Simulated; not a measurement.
# NaHF2: a listed cell, distorted in several ways

Aim: see how energy, forces, stress and gap of NaHF2 answer to moves of single atoms, other functionals. Nothing is relaxed unless a step says so.

Method: DFT PBE, scalar-relativistic, plane waves, PAW.

1 further run of the same task is left out (set aside as unsound or not needed).

### 1 The system as given

It takes space group R-3m (No. 166, trigonal). The conventional cell has a = 3.457 Å, b = 3.457 Å, c = 13.917 Å, α = 90.00°, β = 90.00°, γ = 120.00°. Na (site symmetry -3m) is surrounded by 6 F at 2.26 Å. H (site symmetry -3m) has 2 F at 1.25 Å as nearest neighbours. Around F (site symmetry 3m) lie 1 H at 1.25 Å.

Coordinates:

```
Na H F
1.0
     1.72845    0.99792    4.63887
    -1.72845    0.99792    4.63887
     0.00000   -1.99584    4.63887
Na H F
1 1 2
Direct
  0.00000 0.00000 0.00000
  0.50000 0.50000 0.50000
  0.41000 0.41000 0.41000
  0.59000 0.59000 0.59000
```

The structure comes from the Crystallography Open Database.

### 2 Functional and cell changed: LDA

Against the listed cell: strain xx, yy, zz, yz, xz, xy = +2.2, +2.2, +2.2, +0.0, +0.0, +0.0 %.

Contents of input.yaml:

```yaml
crystal:
  lattice:
    - [1.7661253228, 1.0196729306, 4.73999808]
    - [-1.7661253228, 1.0196729306, 4.73999808]
    - [0.0, -2.0393458612, 4.73999808]
  atoms:
    - { symbol: Na, position: [0.0, 0.0, 0.0] }
    - { symbol: H, position: [0.5, 0.5, 0.5] }
    - { symbol: F, position: [0.41, 0.41, 0.41] }
    - { symbol: F, position: [0.59, 0.59, 0.59] }
basis:
  ecutwfc: 420
kpoints:
  mp_grid: { grid: [9, 9, 9] }
hamiltonian:
  xc: lda
scf:
  occupations: { method: gaussian, width: 0.02 }
output:
  forces: true
  stress: true
  eigenvalues: true
```

Command:

```bash
> dft run input.yaml --threads 1 --pin off --max-ram 1331MiB --backend cpu --events-out ev --progress --plain --runs-dir out
```

The program printed (excerpt; [...] marks lines left out):

```text
Warning: RAYON_NUM_THREADS=1 ignored (pool sized by the plan → 1); use --threads N
[...]
Pseudopotentials: kind: paw
Pseudopotential: Na, paw, valence charge 9, recommended cutoff 420 eV (normal), Na.paw
Pseudopotential: H, paw, valence charge 1, recommended cutoff 420 eV (normal), H.paw
Pseudopotential: F, paw, valence charge 7, recommended cutoff 420 eV (normal), F.paw
Functional definition: SPW92
[...]
Crystal: 4 atoms, lattice volume = 51.217 Å³
Basis set: ecut = 420 eV, 987 PW (Γ), FFT grids on a1−a3, a2−a3, a3
Bands: 16, of which v1, the nominal top of the filled ones, is band 12 counted from 1 (11 counted from 0)
Symmetry: 12 space group operations
Space group: R-3m (ITA 166), of the structure as read, at distance tolerance 3.7e-5 Å
k-points: 85 of 729
[...]
SCF iter   1: F=—  HF=-3072.866297 eV  |F-HF|=—  |Δ(HF+E_count)|=         —  Δρ=1.46e-2  dr2=7.64e-2  ethr=1.77e-3  ⟨swp⟩=6.0  Hψ=6228  notcnv=0
[...]
SCF iter   6: F=-3072.840106 eV  HF=-3072.840106 eV  |F-HF|=1.88e-9  |Δ(HF+E_count)|=   4.80e-8  Δρ=5.21e-6  dr2=5.57e-9  ethr=4.17e-10  ⟨swp⟩=4.8  Hψ=4973  notcnv=0
[...]
SCF converged after 6 iterations
Free energy (F): -3072.840106 eV
[...]
E sigma→0 (E₀):  -3072.840106 eV
Fermi energy:    0.551407 eV
[...]
--- Forces (eV/Å), atoms counted from 1 ---
  atom   1  Na    -0.00000000     0.00000000     0.00000000
  atom   2  H      0.00000000     0.00000000    -0.00000000
  atom   3  F      0.00000000    -0.00000000     2.32010588
  atom   4  F     -0.00000000     0.00000000    -2.32010588
[...]
--- Stress (GPa, compression-positive) ---
       -2.915601       0.000000       0.000000
        0.000000      -2.915601      -0.000000
        0.000000      -0.000000     -21.010296
  P = ⅓ Tr σ = -8.9472 GPa (-89.472 kbar)
--- Band table (eV; the first three rows and the last of 85) ---
  k-point 0: bands = ["-48.2472", "-21.9728", "-21.5045", "-20.7362", "-20.7362", "-20.4669", "-6.6543", "-2.8284", "-2.7978", "-2.7978", "-2.7837", "-2.7837", "3.6158", "9.9698", "10.8618", "12.3553"]
[...]
```

It took 6.8 s on 1 thread of an x86-64 CPU, shared host; peak memory 0.35 GiB.

### 3 One atom moved

The change: atom 4 (F) moved by 0.38 Å.

Contents of input.yaml:

```yaml
crystal:
  lattice:
    - [1.7284452171, 0.9979183114, 4.6388706988]
    - [-1.7284452171, 0.9979183114, 4.6388706988]
    - [0.0, -1.9958366228, 4.6388706988]
  atoms:
    - { symbol: Na, position: [0.0, 0.0, 0.0] }
    - { symbol: H, position: [0.5, 0.5, 0.5] }
    - { symbol: F, position: [0.41, 0.41, 0.41] }
    - { symbol: F, position: [0.4968374474, 0.5552483238, 0.7041436359] }
basis:
  ecutwfc: 420
kpoints:
  mp_grid: { grid: [9, 9, 9] }
hamiltonian:
  xc: pbe
scf:
  occupations: { method: gaussian, width: 0.02 }
output:
  forces: true
  stress: true
  eigenvalues: true
  populations: true
```

Command:

```bash
> dft run input.yaml --threads 1 --pin off --max-ram 1331MiB --backend cpu --events-out ev --progress --plain --runs-dir out
```

The program printed (excerpt; [...] marks lines left out):

```text
Warning: RAYON_NUM_THREADS=1 ignored (pool sized by the plan → 1); use --threads N
[...]
[... 4 set-up lines as earlier in the session ...]
Functional definition: PBE
[...]
Crystal: 4 atoms, lattice volume = 48.008 Å³
Basis set: ecut = 420 eV, 945 PW (Γ), FFT grids on a1−a3, a2−a3, a3, exchange–correlation on 48×48×72 points (8 copies of the dense FFT grid, shifted against one another)
Bands: 16, of which v1, the nominal top of the filled ones, is band 12 counted from 1 (11 counted from 0)
Symmetry: 1 space group operations
Space group: P1 (ITA 1), of the structure as read, at distance tolerance 3.6e-5 Å
k-points: 365 of 729 (time reversal used)
[...]
Free energy (F): -3122.068198 eV
[...]
E sigma→0 (E₀):  -3122.068198 eV
Fermi energy:    1.587967 eV
[...]
--- Forces (eV/Å), atoms counted from 1 ---
  atom   1  Na    -0.37784777    -0.31980315     0.23059937
  atom   2  H     -0.30660644    -1.06365368    -0.11632832
  atom   3  F      0.06285426     0.17536477     2.14063543
  atom   4  F      0.62157005     1.20801021    -2.25486711
[...]
--- Stress (GPa, compression-positive) ---
        4.774050       0.310207      -0.891481
        0.310207       1.334653       0.198761
       -0.891483       0.198761     -10.705889
  P = ⅓ Tr σ = -1.5324 GPa (-15.324 kbar)
--- Band table (eV; the first three rows and the last of 365) ---
  k-point 0: bands = ["-48.0729", "-21.7800", "-21.1666", "-19.9787", "-19.9603", "-19.7110", "-6.1525", "-2.2015", "-2.1558", "-2.0177", "-2.0010", "-1.7709", "4.8973", "11.3440", "12.3041", "13.7981"]
[...]
--- Löwdin populations: 4 sites ---
  site symbol       q [e]
     0     Na      8.1925
     1      H      0.5726
     2      F      7.5820
     3      F      7.5801
  spilling = 0.003031 (of n_electrons = 24.000000)
```

It took 48 s on 1 thread of an x86-64 CPU, shared host; peak memory 0.55 GiB.

By site:

```
atom  Löwdin electrons
 Na1              8.19
  H2              0.57
  F3              7.58
  F4              7.58
```

### 4 One atom moved

The change: atom 2 (H) moved by 0.15 Å.

input.yaml: that of step 3 with these lines changed.

```diff
@@ -7,5 +7,5 @@
     - { symbol: Na, position: [0.0, 0.0, 0.0] }
-    - { symbol: H, position: [0.5, 0.5, 0.5] }
+    - { symbol: H, position: [0.4500485892, 0.5115258053, 0.5307211442] }
     - { symbol: F, position: [0.41, 0.41, 0.41] }
-    - { symbol: F, position: [0.4968374474, 0.5552483238, 0.7041436359] }
+    - { symbol: F, position: [0.59, 0.59, 0.59] }
 basis:
@@ -22,2 +22 @@
   eigenvalues: true
-  populations: true
```

Command:

```bash
> dft run input.yaml --threads 1 --pin off --max-ram 1331MiB --backend cpu --events-out ev --progress --plain --runs-dir out
```

The program printed (excerpt; [...] marks lines left out):

```text
Warning: RAYON_NUM_THREADS=1 ignored (pool sized by the plan → 1); use --threads N
[...]
[... 5 set-up lines as earlier in the session ...]
[...]
Crystal: 4 atoms, lattice volume = 48.008 Å³
Basis set: ecut = 420 eV, 945 PW (Γ), FFT grids on a1−a3, a2−a3, a3, exchange–correlation on 48×48×72 points (8 copies of the dense FFT grid, shifted against one another)
Bands: 16, of which v1, the nominal top of the filled ones, is band 12 counted from 1 (11 counted from 0)
[... 2 set-up lines as earlier in the session ...]
k-points: 365 of 729 (time reversal used)
[...]
SCF iter   6: F=-3122.122891 eV  HF=-3122.122891 eV  |F-HF|=1.48e-8  |Δ(HF+E_count)|=   2.74e-7  Δρ=7.78e-6  dr2=1.83e-8  ethr=1.49e-10  ⟨swp⟩=2.0  Hψ=21333  notcnv=0
[...]
SCF converged after 6 iterations
Free energy (F): -3122.122891 eV
[...]
E sigma→0 (E₀):  -3122.122891 eV
Fermi energy:    1.582102 eV
[...]
--- Forces (eV/Å), atoms counted from 1 ---
  atom   1  Na    -0.01220742    -0.01175280    -0.09238426
  atom   2  H      0.65261096     0.61228677    -0.11882373
  atom   3  F     -0.33796140    -0.31592631     2.44440790
  atom   4  F     -0.30242575    -0.28459122    -2.23311917
[...]
--- Stress (GPa, compression-positive) ---
        2.930870      -0.242819       0.040704
       -0.242819       2.965430       0.068597
        0.040704       0.068597     -13.433308
  P = ⅓ Tr σ = -2.5123 GPa (-25.123 kbar)
--- Band table (eV; the first three rows and the last of 365) ---
  k-point 0: bands = ["-48.0284", "-21.8238", "-21.0617", "-19.9194", "-19.9193", "-19.7175", "-6.1169", "-2.2873", "-2.2462", "-2.0086", "-1.8666", "-1.8238", "4.8639", "11.4595", "12.3510", "13.8670"]
[...]
```

Run time: 35 s. Hardware: 1 thread of an x86-64 CPU, shared host; peak memory 0.56 GiB.

### 5 Summary of results

| step | case | energy (meV/atom) | pressure (GPa) | largest force (eV/Å) | gap on the mesh (eV) |
| --- | --- | --- | --- | --- | --- |
| 2 | functional and cell changed: LDA | n/a | -8.9 | 2.32 | 6.13 |
| 3 | one atom moved | +0.0 | -1.5 | 2.63 | 6.62 |
| 4 | one atom moved | -13.7 | -2.5 | 2.49 | 6.56 |

Energies are counted from step 3, with the smearing taken to zero. Other atoms or functionals have another zero of energy (n/a). 

Among the distorted cells of the listed formula and level the largest force, 2.63 eV/Å, acts on F4 in step 3. Among the distorted cells of the listed formula and level the gap runs from 6.56 eV to 6.62 eV.

These are semilocal Kohn-Sham gaps, which aren't the measured quantity. Such gaps usually fall short of the measured ones.
